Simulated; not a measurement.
**Ti3Ag: equation of state with r2SCAN**

Ti3Ag:

```
CELL_PARAMETERS angstrom
4.18700 0.00000 0.00000
0.00000 4.18700 0.00000
0.00000 0.00000 3.95000
ATOMIC_POSITIONS crystal
Ag 0.00000 0.00000 0.00000
Ti 0.50000 0.50000 0.00000
Ti 0.50000 0.00000 0.50000
Ti 0.00000 0.50000 0.50000
```

| Property | Result |
| --- | --- |
| Program | unnamed code |
| Task | equation of state |
| Functional | r2SCAN |
| Potentials or basis | built-in PAW |
| Cutoff | 500 eV |
| Density cutoff | 2000 eV |
| k mesh | 7 × 7 × 7 |
| Occupations | fermi-dirac, width 0.05 eV |
| Spin | no spin polarisation |

- Equilibrium volume: 16.96 Å³/atom
- Bulk modulus at fixed shape and positions: 121 GPa
- Pressure derivative of the bulk modulus: 4.1

Energy against volume, from the lowest point:
| volume (Å³/atom) | energy (meV/atom) |
| --- | --- |
| 16.273 | 11.39 |
| 16.619 | 2.74 |
| 16.966 | 0.00 |
| 17.312 | 2.58 |
| 17.658 | 9.98 |
| 18.004 | 21.71 |
| 18.351 | 37.36 |

All runs of the series together: 37 s on 2 threads of AMD EPYC 7R43 64-Core Processor (Zen 3), on a shared host.

Caveat: the cell was scaled at fixed shape and fractional positions, which overstates the stiffness of a crystal with free parameters, most of all of layers and chains; the PAW data sets were made with another functional, which shifts forces and pressure a little.
